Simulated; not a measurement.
**LaF3: densities and their differences**

Aim: see in LaF3 how the density differs from that of free atoms, which states sit where, how the density follows a moved atom, how charge passes between sublattices and where a hole goes. The geometry is as listed and is not relaxed.

Program: an electronic-structure code. Level of theory: DFT PBE, scalar-relativistic, plane waves, PAW. These are calculated values, not measurements.

### 1 The starting structure

Symmetry: Pmmn, No. 59, orthorhombic system. The conventional cell has a = 4.199 Å, b = 5.332 Å, c = 4.664 Å, α = 90.00°, β = 90.00°, γ = 90.00°. La (site symmetry mm2) has 10 F at 2.47 to 2.72 Å as nearest neighbours. Around F (site symmetry m) lie 7 F at 2.45 to 2.68 Å and 3 La at 2.47 to 2.54 Å. F (site symmetry mm2) is surrounded by 6 F at 2.45 to 2.68 Å and 4 La at 2.62 to 2.72 Å.

Structure file:

```cif
data_structure
_symmetry_space_group_name_H-M 'Pmmn:1'
_symmetry_Int_Tables_number 59
_cell_length_a 4.1987
_cell_length_b 5.3325
_cell_length_c 4.6639
_cell_angle_alpha 90.000
_cell_angle_beta 90.000
_cell_angle_gamma 90.000
_cell_volume 104.42
loop_
_atom_site_label
_atom_site_type_symbol
_atom_site_symmetry_multiplicity
_atom_site_Wyckoff_symbol
_atom_site_fract_x
_atom_site_fract_y
_atom_site_fract_z
_atom_site_occupancy
La1 La 2 b 0.50000 0.00000 0.72446 1
F1 F 4 e 0.00000 0.25147 0.82833 1
F2 F 2 a 0.00000 0.00000 0.38787 1
```

The structure comes from the Materials Project (structure only).

### 2 Self-consistent density

Input file input.yaml:

```yaml
crystal:
  lattice:
    - [4.198685, 0.0, 0.0]
    - [0.0, 5.332495, 0.0]
    - [0.0, 0.0, 4.663932]
  atoms:
    - { symbol: La, position: [0.5, 0.0, 0.724461] }
    - { symbol: La, position: [0.0, 0.5, 0.275539] }
    - { symbol: F, position: [0.0, 0.25147, 0.828331] }
    - { symbol: F, position: [0.0, 0.74853, 0.828331] }
    - { symbol: F, position: [0.5, 0.24853, 0.171669] }
    - { symbol: F, position: [0.5, 0.75147, 0.171669] }
    - { symbol: F, position: [0.0, 0.0, 0.387866] }
    - { symbol: F, position: [0.5, 0.5, 0.612134] }
basis:
  ecutwfc: 420
  fft_grid_basis: typed
kpoints:
  mp_grid: { grid: [6, 6, 6] }
hamiltonian:
  xc: pbe
  pseudopotentials: { kind: paw }
scf:
  occupations: { method: gaussian, width: 0.05 }
output:
  forces: true
  stress: true
  eigenvalues: true
  bader: true
  write_density: true
  volumetric_format: npy
  elf: true
```

The run is started by

```bash
$ dft run input.yaml --threads 2 --pin off --max-ram 4096MiB --backend cpu --events-out ev --progress --plain --runs-dir out
```

Log, shortened:

```text
Warning: RAYON_NUM_THREADS=2 ignored (pool sized by the plan → 2); use --threads N
[...]
Pseudopotentials: kind: paw
Pseudopotential: La, paw, valence charge 11, recommended cutoff 420 eV (normal), La.paw
Pseudopotential: F, paw, valence charge 7, recommended cutoff 420 eV (normal), F.paw
Functional definition: PBE
[...]
Crystal: 8 atoms, lattice volume = 104.423 Å³
Basis set: ecut = 420 eV, 2029 PW (Γ), exchange–correlation on 60×72×64 points (8 copies of the dense FFT grid, shifted against one another)
Bands: 40, of which v1, the nominal top of the filled ones, is band 32 counted from 1 (31 counted from 0)
Symmetry: 8 space group operations
Space group: Pmmn (ITA 59), of the structure as read, at distance tolerance 4.7e-5 Å
k-points: 64 of 216
[...]
SCF iter   1: F=—  HF=-17365.902180 eV  |F-HF|=—  |Δ(HF+E_count)|=         —  Δρ=1.85e-3  dr2=1.53e-3  ethr=1.77e-3  ⟨swp⟩=4.0  Hψ=9639  notcnv=0
[...]
SCF iter   7: F=-17365.905294 eV  HF=-17365.905294 eV  |F-HF|=1.28e-8  |Δ(HF+E_count)|=   2.08e-8  Δρ=3.15e-6  dr2=7.63e-9  ethr=1.56e-10  ⟨swp⟩=4.2  Hψ=8629  notcnv=0
[...]
SCF converged after 7 iterations
Free energy (F): -17365.905294 eV
[...]
E sigma→0 (E₀):  -17365.905294 eV
Fermi energy:    9.702519 eV
[...]
--- Forces (eV/Å), atoms counted from 1 ---
  atom   1  La     0.00000000     0.00000000     0.12153082
  atom   2  La     0.00000000     0.00000000    -0.12153082
  atom   3  F      0.00000000     0.07660215     0.09820944
  atom   4  F      0.00000000    -0.07660215     0.09820944
  atom   5  F      0.00000000    -0.07660215    -0.09820944
  atom   6  F      0.00000000     0.07660215    -0.09820944
  atom   7  F      0.00000000     0.00000000    -0.05720991
  atom   8  F      0.00000000     0.00000000     0.05720991
[...]
--- Stress (GPa, compression-positive) ---
       -1.572568       0.000000       0.000000
        0.000000      -0.209740       0.000000
        0.000000       0.000000       0.834121
  P = ⅓ Tr σ = -0.3161 GPa (-3.161 kbar)
--- Band table (eV; the first three rows and the last of 64) ---
[...]
--- Bader charges: 8 sites ---
  site symbol  charge [e]  shift [e]
     0     La      2.3411     0.0000
     1     La      2.3411     0.0000
     2      F     -0.7762     0.0000
     3      F     -0.7762     0.0000
     4      F     -0.7762     0.0000
     5      F     -0.7762     0.0000
     6      F     -0.7888     0.0000
     7      F     -0.7888     0.0000
  estimated error of the sums over rays = 3.4e-4 e
```

Wall time 45 s (2 threads of Arm Neoverse N1, shared host); peak memory 0.5 GiB.

### 3 Density, ELF and deformation density

Density in a lattice plane of the grid's cell (edges 5.33 and 4.66 Å, at 0.000 of the third edge), which holds La and F.

Ten even steps from '0' (0.04 e/Å³) to '9' (13.86 e/Å³):
```
000001210000000001210000
000024652000000025642000
000037973100000137973000
000025752000000025752000
000002221000000012220000
000000000000000000000000
000000000000000000000000
000000000000000000000000
210000000000000000000001
752000000000000000000025
973100000011111000000137
752000000111111100000025
210000000110001100000001
000000000111111100000000
000000000011111000000000
000000000000000000000000
000000000000000000000000
000000000000000000000000
```
Columns run along the first of these edges and rows up along the second, over one cell in 24 and 18 even steps from the bottom left corner. Atoms in the plane (fractional): La at (0.50, 0.28), F at (0.25, 0.83), F at (0.75, 0.83), F at (0.00, 0.39).

ELF in the same plane.

Values, 10 rows by 12 columns:
```
0.02 0.49 0.81 0.71 0.81 0.45 0.03 0.45 0.81 0.71 0.81 0.49
0.03 0.52 0.80 0.51 0.81 0.56 0.02 0.56 0.81 0.51 0.80 0.52
0.03 0.18 0.70 0.80 0.79 0.33 0.02 0.33 0.79 0.80 0.70 0.18
0.36 0.15 0.07 0.27 0.18 0.05 0.07 0.05 0.18 0.27 0.07 0.15
0.80 0.77 0.29 0.04 0.16 0.66 0.81 0.66 0.16 0.04 0.29 0.77
0.45 0.77 0.58 0.10 0.78 0.84 0.70 0.84 0.78 0.10 0.58 0.77
0.77 0.81 0.42 0.19 0.87 0.51 0.01 0.51 0.87 0.19 0.42 0.81
0.68 0.51 0.08 0.14 0.82 0.69 0.27 0.69 0.82 0.14 0.08 0.51
0.06 0.03 0.05 0.07 0.31 0.78 0.84 0.78 0.31 0.07 0.05 0.03
0.02 0.17 0.59 0.70 0.42 0.11 0.19 0.11 0.42 0.70 0.59 0.17
```
Columns run along the first of these edges and rows up along the second, over one cell in 12 and 10 even steps from the bottom left corner. Atoms in the plane (fractional): La at (0.50, 0.28), F at (0.25, 0.83), F at (0.75, 0.83), F at (0.00, 0.39).

Both are smooth fields of the valence electrons: close to the nuclei they are not physical.

Maxima of ELF outside the ion cores: 0.83 in the shell around F, 0.6 Å from F.

The reference for the deformation density is the superposition of neutral spherical atoms (taken from a run stopped after its first cycle, not shown).

Deformation density: the crystal less neutral atoms. These are valence pseudo-densities (PAW): inside the atomic spheres they are not the true ones.

Deformation density in a lattice plane of the grid's cell (edges 5.33 and 4.66 Å, at 0.000 of the third edge), which holds La and F.

Ten even steps from ' ' (-119.91 × 10⁻³ e/Å³) to '@' (242.68 × 10⁻³ e/Å³):
```
::::--==++++**##**++--::::::--++**##**++++==--::
::::--++******####++==--::--==++####******++--::
::--==++####++####++==--::--==++####++####++==--
::::--++**++**%%##++----::----++##%%**++**++--::
::::--==++++****++==--::::::--==++****++++==--::
::::::----====++==----::::::----==++====----::::
------::::--------::::::::::::::--------::::----
++==----::::::::::::::::::::::::::::::::::----==
##**++==--::::::::::::::::::::::::::::::--==++**
##**++++==--::::::--------------::::::--==++++**
++==++++==--::::--------::--------::::--==++++==
@@##**++==--::::--==--..  ..--==--::::--==++**##
##**++==----::::----::      ::----::::----==++**
======----::::::::::::......::::::::::::----====
------::::::::::::::::::::::::::::::::::::::----
::::::::::::::::::::----------::::::::::::::::::
::::::::::----------::::::::::----------::::::::
::::::----==++++++==--::::::--==++++++==----::::
```
Columns run along the first of these edges and rows up along the second, over one cell in 24 and 18 even steps from the bottom left corner. Atoms in the plane (fractional): La at (0.50, 0.28), F at (0.25, 0.83), F at (0.75, 0.83), F at (0.00, 0.39).

**Describe the bonding charge.**

F–La (2.47 Å): Δρ is about zero at the midpoint, with little build-up between the atoms.
F–La (2.54 Å): Δρ is about zero at the midpoint, with little build-up between the atoms.
F–La (2.62 Å): Δρ is −0.007 e/Å³ at the midpoint: little charge gathers at the midpoint.
Outside the cores the largest gain is 0.15 e/Å³, at the edge of the F core regions, and the largest loss 0.05 e/Å³, 1.4 Å from a La nucleus.
The rearranged charge, half the integral of |Δρ|, is about 0.22 e an atom.
Bader charges: La +2.34 and F −0.78 e.

### 4 Energy-resolved densities and projections

The windows are set from the levels of the base run, in eV from its Fermi level.

input.yaml, as its differences from that of step 2:

```diff
@@ -24,9 +24,27 @@
   occupations: { method: gaussian, width: 0.05 }
+  n_extra_bands: 8
 output:
   forces: true
-  stress: true
+  stress: false
   eigenvalues: true
-  bader: true
-  write_density: true
+  bader: false
+  write_density: false
   volumetric_format: npy
-  elf: true
+  band_densities:
+    - { e_range: [-3.24, -2.63] }
+    - { e_range: [-6.08, -4.92] }
+    - { e_range: [-4.92, -3.78] }
+    - { e_range: [-6.09, -2.61] }
+    - { e_range: [-15.68, -14.81] }
+    - { e_range: [-23.34, -22.1] }
+  dos:
+    e_range: [-30, 8]
+    de: 0.02
+    method: { smearing: { sigma: 0.03, scheme: gaussian } }
+    projected: { site_lists: { F: [F], La: [La] } }
+checkpoint:
+  read: start.run
+  write: ck
+  compress: false
+  write_wavefunctions: false
+  write_every: 100000
```

The run is started by

```bash
$ dft run input.yaml --threads 2 --pin off --max-ram 4096MiB --backend cpu --events-out ev --progress --plain --runs-dir out
```

Log, shortened:

```text
Warning: RAYON_NUM_THREADS=2 ignored (pool sized by the plan → 2); use --threads N
La: projections on atomic orbitals take those of the free atom [Kr 4d10] 4f0 5s2 5p6 5d1 6s2, of charge +0.00 (hamiltonian.pseudopotentials.projection_atoms); the dataset's partial waves leave at most 1.9e-5 of an orbital's norm unspanned inside its sphere
scf.n_extra_bands = 8 over 32 filled bands (N_el = 64.0): the run solves 40 bands
[...]
[... 4 set-up lines as earlier in the session ...]
[...]
Crystal: 8 atoms, lattice volume = 104.423 Å³
Basis set: ecut = 420 eV, 2029 PW (Γ), exchange–correlation on 60×72×64 points (8 copies of the dense FFT grid, shifted against one another)
[...]
  atom   3  F      0.00000000     0.07660339     0.09820879
  atom   4  F      0.00000000    -0.07660339     0.09820879
  atom   5  F      0.00000000    -0.07660339    -0.09820879
  atom   6  F      0.00000000     0.07660339    -0.09820879
  atom   7  F      0.00000000     0.00000000    -0.05721514
  atom   8  F      0.00000000     0.00000000     0.05721514
[...]
--- Band table (eV; the first three rows and the last of 64) ---
[...]
--- Band densities, each state counted as filled ---
  window                                       electrons  max residual (eV)  cut levels
  e_range: [-3.24, -2.63]                       7.611111             2.2e-6           0
  e_range: [-6.08, -4.92]                       9.824074             7.5e-7           0
  e_range: [-4.92, -3.78]                      11.712963             7.5e-7           0
  e_range: [-6.09, -2.61]                      36.000000             2.2e-6           0
  e_range: [-15.68, -14.81]                    12.000000             2.4e-6           0
  e_range: [-23.34, -22.1]                     12.000000             2.1e-6           0
```

It took 17 s on 2 threads of Arm Neoverse N1, shared host; peak memory 0.49 GiB.

```tsv
window (eV from the valence-band maximum)	what it holds	electrons a cell	main Löwdin character
−20.7 to −19.5 eV	a separate group of bands (semicore or deep states)	12.00	F 2s (90 %)
−13.0 to −12.2 eV	a separate group of bands (semicore or deep states)	12.00	La 5p (95 %)
−3.4 to 0.0 eV	the whole upper valence band	36.00	F 2p (90 %)
−3.4 to −2.3 eV	the lower third of the upper valence band	9.82	F 2p (85 %) and La 5d (10 %)
−2.3 to −1.1 eV	the middle third of the upper valence band	11.71	F 2p (90 %)
−0.6 to 0.0 eV	the top of the valence band	7.61	F 2p (over 95 %)
```

Density of the top of the valence band, scaled to one electron a cell, in a lattice plane of the grid's cell (edges 5.33 and 4.66 Å, at 0.000 of the third edge), which holds La and F.

Ten even steps from '0' (-0.10 × 10⁻³ per Å³) to '9' (511.56 × 10⁻³ per Å³):
```
000000100000000000100000
000013321000000012331000
000024442000000024442000
000012331000000013321000
000000110000000001100000
000000000000000000000000
000000000000000000000000
000000000000000000000000
320000000000000000000002
951000000000000000000015
851000000000000000000015
961000000000000000000016
421000000000000000000012
000000000000000000000000
000000000000000000000000
000000000000000000000000
000000000000000000000000
000000000000000000000000
```
Columns run along the first of these edges and rows up along the second, over one cell in 24 and 18 even steps from the bottom left corner. Atoms in the plane (fractional): La at (0.50, 0.28), F at (0.25, 0.83), F at (0.75, 0.83), F at (0.00, 0.39).

Löwdin projections on the PAW files' atomic orbitals give F 2p (over 95 %). In space (atomic cells sized by Bader volumes) the density divides as F over 95 % and La little. It nearly vanishes midway along F–La contacts. The states are tightly held on the atoms.

[end of part 1 of 2]
